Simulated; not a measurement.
# NbP2: a trial structure relaxed, part 2 of 2

Aim: relax NbP2 from this start, structure listed in a database for this formula (C2/m, No. 12), and see where it ends.

DFT r2SCAN, scalar-relativistic, plane waves, PAW. Earlier steps stand in the parts before.

**4. Changed: mp_grid.shift [0.5, 0.5, 0.5], lower_state_search standard**

input.yaml reads:

```yaml
crystal:
  lattice:
    - [4.4360657592, -1.6471035096, 0.0016623887]
    - [4.4360657592, 1.6471035096, 0.0016623887]
    - [-3.6731893599, 0.0, 6.6059403863]
  atoms:
    - { symbol: Nb, position: [0.8401482784, 0.8401482784, 0.7992535977] }
    - { symbol: Nb, position: [0.1598517216, 0.1598517216, 0.2007464023] }
    - { symbol: P, position: [0.5968366444, 0.5968366444, 0.9012545689] }
    - { symbol: P, position: [0.4031633556, 0.4031633556, 0.0987454311] }
    - { symbol: P, position: [0.1332074595, 0.1332074595, 0.5264017756] }
    - { symbol: P, position: [0.8667925405, 0.8667925405, 0.4735982244] }
basis:
  ecutwfc: 500
kpoints:
  mp_grid: { grid: [12, 12, 6], shift: [0.5, 0.5, 0.5] }
hamiltonian:
  xc: r2scan
scf:
  occupations: { method: gaussian, width: 0.1 }
  lower_state_search: standard
output:
  forces: true
  eigenvalues: true
  stress: true
```

Command:

```console
dft run input.yaml --threads 1 --pin off --max-ram 3072MiB --backend cpu --events-out ev --progress --plain --runs-dir out
```

The log of the run:

```text
Warning: RAYON_NUM_THREADS=1 ignored (pool sized by the plan → 1); use --threads N
Engine: dft, aarch64-unknown-linux-gnu
Pseudopotentials: kind: paw
Pseudopotential: Nb, paw, valence charge 13, recommended cutoff 500 eV (meta_gga), Nb.paw
Pseudopotential: P, paw, valence charge 5, recommended cutoff 500 eV (meta_gga), P.paw
Functional definition: r2SCAN
  parameter k0 = 0.174
  parameter k1 = 0.065
  parameter a1 = 4.9479
  exchange = r2scan_x(k0 = k0, k1 = k1, a1 = a1)
  correlation = r2scan_c
Crystal: 6 atoms, lattice volume = 96.555 Å³
Basis set: ecut = 500 eV, 2441 PW (Γ), exchange–correlation on 144×144×240 points (64 copies of the dense FFT grid, shifted against one another)
Bands: 29, of which v1, the nominal top of the filled ones, is band 23 counted from 1 (22 counted from 0)
Symmetry: 4 space group operations
Space group: C2/m (ITA 12), of the structure as read, at distance tolerance 4.6e-5 Å
k-points: 234 of 864
Non-local potential: Nb, projectors of the file, l = 0: 3, l = 1: 2, l = 2: 2, l = 3: 1
Non-local potential: P, projectors of the file, l = 0: 2, l = 1: 2, l = 2: 2
PAW form: soft (Blöchl's): semilocal exchange-correlation on the pseudo side does not see the compensation charge
PAW frozen core: Nb, regenerated for the run's functional (the file was generated under x = pbe(κ = 0.804, μ = 0.2195149727645171), c = pbe(β = 0.06672455060314922))
PAW frozen core: P, regenerated for the run's functional (the file was generated under x = pbe(κ = 0.804, μ = 0.2195149727645171), c = pbe(β = 0.06672455060314922))
PAW one-centre angular grid: Nb, 590 points (default); XC on 160 Gauss nodes
PAW one-centre angular grid: P, 302 points (default); XC on 160 Gauss nodes
Initial density: superposition of atomic densities (neutral atoms: chi_scale 0, normalization atom), corrected by the library's trained network
Initial wavefunctions: pseudopotential atomic-orbital guess
Functional: x = r2scan, c = r2scan; τ floored in thin density (d = 2e-4 eV/Å³)
SCF iter   1: F=-12168.500584 eV  HF=-12168.455544 eV  |F-HF|=4.50e-2  |Δ(HF+E_count)|=         —  Δρ=9.80e-3  dr2=8.26e-2  dr2_τ=6.38e-2  ethr=1.77e-3  ⟨swp⟩=6.3  Hψ=33336  notcnv=0
preconditioner: auto → Kerker (q_TF=auto, 2.411 Å⁻¹)  [metal: Δε(μ)=0.021 eV  Ē_g=7.657 eV  σ=0.100 eV  W_gap=0.12  n_scr=20 (ndim 8)  ℏωp=20.7 eV  f_vac=0.000  D(μ)=0.27/eV (n_scr^D=0)]
SCF iter   2: F=-12168.540778 eV  HF=-12168.538673 eV  |F-HF|=2.11e-3  |Δ(HF+E_count)|=   8.31e-2  Δρ=5.45e-3  dr2=1.77e-2  dr2_τ=2.58e-3  ethr=1.80e-4  ⟨swp⟩=2.0  Hψ=13708  notcnv=0  defer=363
SCF iter   3: F=-12168.545973 eV  HF=-12168.545689 eV  |F-HF|=2.84e-4  |Δ(HF+E_count)|=   7.02e-3  Δρ=1.67e-3  dr2=2.00e-3  dr2_τ=1.55e-4  ethr=3.85e-5  ⟨swp⟩=3.0  Hψ=12925  notcnv=0  defer=363
SCF iter   4: F=-12168.546536 eV  HF=-12168.546529 eV  |F-HF|=7.26e-6  |Δ(HF+E_count)|=   8.41e-4  Δρ=2.43e-4  dr2=7.43e-5  dr2_τ=3.78e-6  ethr=4.35e-6  ⟨swp⟩=2.4  Hψ=10965  notcnv=0  defer=363
SCF iter   5: F=-12168.546520 eV  HF=-12168.546520 eV  |F-HF|=8.32e-9  |Δ(HF+E_count)|=   9.21e-6  Δρ=6.18e-5  dr2=5.08e-6  dr2_τ=1.80e-7  ethr=1.62e-7  ⟨swp⟩=2.0  Hψ=9250  notcnv=0  defer=363
SCF iter   6: F=-12168.546521 eV  HF=-12168.546522 eV  |F-HF|=8.69e-8  |Δ(HF+E_count)|=   1.68e-6  Δρ=1.40e-5  dr2=3.14e-7  dr2_τ=2.99e-8  ethr=1.10e-8  ⟨swp⟩=2.0  Hψ=9868  notcnv=0  defer=363
SCF iter   7: F=-12168.546522 eV  HF=-12168.546522 eV  |F-HF|=3.22e-9  |Δ(HF+E_count)|=   6.77e-8  Δρ=2.98e-6  dr2=1.51e-8  dr2_τ=4.63e-10  ethr=2.17e-10  ⟨swp⟩=9.3  Hψ=31369  notcnv=0
SCF 1 converged in 7 iterations: F = -12168.546522 eV  dr2 = 1.51e-8
SCF converged after 7 iterations
Free energy (F): -12168.546522 eV
Harris-Foulkes:  -12168.546522 eV  (|F-HF|=3.22e-9)
Internal energy: -12168.545230 eV  (E = F + TS)
E sigma→0 (E₀):  -12168.545876 eV
Entropy (-TS):   -0.001291 eV (-0.215 meV/atom)
Fermi energy:    12.834616 eV
--- Per-component energies (eV) ---
  E_band       = -175.753879
  E_kinetic    = 1073.467810
  E_local      = -2130.776687  (includes V_loc(G=0)·N_el)
  E_nonlocal   = 368.071180
  E_hartree    = 728.833187
  E_xc         = -577.126787
  E_vxc        = -739.277398  (∫ρ·V_xc dr)
  E_paw        = -8482.583460  (= ΣΔE_a)
  E_vpaw       = -246.199840  (= ΣTr[D̂ρ^β])
  E_aug_tail   = 0.000009  (compensation charges beyond the density's cutoff)
  E_vtau       = 41.293992  (kinetic-family band-sum trace: ∫τ·v_τ [+ j·A + Jᵃ·Aᵃ] dr)
  E_ewald      = -3147.682252
  E_core_change = -0.748230  (= ΣΔE_core)
  E_smearing   = -0.001291  (= −TS)
  E_closure    = -0.000000  (closes the sum)
  Σ components = -12168.546522   (vs F -12168.546522, Δ=0.00e0)
--- Forces (eV/Å), atoms counted from 1 ---
  atom   1  Nb     0.00681959    -0.00000000     0.00177109
  atom   2  Nb    -0.00681959     0.00000000    -0.00177109
  atom   3  P     -0.00140011    -0.00000000    -0.00247577
  atom   4  P      0.00140011     0.00000000     0.00247577
  atom   5  P      0.00818957    -0.00000000    -0.00165996
  atom   6  P     -0.00818957     0.00000000     0.00165996
  max |Σ_I F_I| component: 1.73e-18 eV/Å
--- Stress (GPa, compression-positive) ---
        0.009614      -0.000000      -0.005255
       -0.000000      -0.005345      -0.000000
       -0.005255      -0.000000      -0.008245
  P = ⅓ Tr σ = -0.0013 GPa (-0.013 kbar)
--- Band table (eV; the first three rows and the last of 234) ---
  k-point 0: bands = ["-43.8273", "-43.7889", "-19.4252", "-19.2380", "-19.1947", "-19.1050", "-19.0647", "-19.0262", "-1.3662", "0.5406", "2.9830", "4.7529", "6.4630", "7.1734", "7.9479", "10.1297", "10.3142", "10.4110", "10.9033", "10.9833", "11.7149", "11.7560", "12.4622", "13.7637", "14.3166", "14.4187", "15.7130", "16.5005", "16.7258"]
  k-point 1: bands = ["-43.8270", "-43.7892", "-19.4153", "-19.2432", "-19.1937", "-19.1060", "-19.0637", "-19.0325", "-1.1717", "0.1436", "3.1723", "4.7545", "6.6084", "7.3110", "8.1057", "9.5316", "10.3385", "10.3559", "10.9410", "10.9453", "11.7806", "11.8028", "12.3033", "13.6388", "14.4035", "14.8004", "15.7858", "16.3056", "16.3935"]
  k-point 2: bands = ["-43.8268", "-43.7894", "-19.4075", "-19.2476", "-19.1931", "-19.1067", "-19.0630", "-19.0371", "-0.9166", "-0.2426", "3.2719", "4.7668", "6.8440", "7.3316", "8.2931", "9.0731", "10.3632", "10.5733", "10.7077", "10.7954", "11.4866", "12.3152", "12.4051", "12.8855", "15.0161", "15.3579", "15.7611", "15.9098", "16.0569"]
  k-point 233: bands = ["-43.8251", "-43.7876", "-19.4205", "-19.2647", "-19.1908", "-19.1287", "-19.0841", "-19.0255", "0.2860", "0.8309", "1.6180", "2.2970", "7.0448", "7.2529", "9.9929", "10.1580", "10.4998", "10.7230", "10.9877", "11.4653", "11.8961", "12.2242", "12.6726", "13.0776", "14.5033", "14.8301", "14.9906", "16.1841", "16.2153"]
```

Run time: 81 s. Hardware: 1 thread of Arm Neoverse V2, shared host; peak memory 1.1 GiB.

| run | ending | energy change | pressure (GPa) | gap (eV) | force (eV/Å) | cycles | time |
| --- | --- | --- | --- | --- | --- | --- | --- |
| step 3 | converged | 0 | 0.0 | 0.00 | 0.01 | - | 6.6 min |
| variant | converged | 0.0 meV/atom | 0.0 | 0.00 | 0.01 | 7 | 81 s |

Changing the k-point mesh and search for lower states hardly moves the energy: 0.0 meV/atom.

**5. Results**

This closing draws on all 2 parts. Changes of volume or cell count from the first structure of part 1.

Formation energies count from the elements, computed with the same settings in runs not shown here.

| quantity | value |
| --- | --- |
| cell (conventional) | a = 8.872 Å, b = 3.294 Å, c = 7.558 Å, α = 90.00°, β = 119.05°, γ = 90.00° |
| space group | C2/m (No. 12) |
| volume | 16.09 Å³/atom |
| gap on the mesh | none (metal) |
| formation energy from the elements | -0.771 eV/atom |

In words: The space group stayed C2/m, and from the first guess the volume went from 16.21 to 16.09 Å³/atom. With -0.77 eV/atom it lies under the elements, which doesn't yet make it stable against other compounds of them.
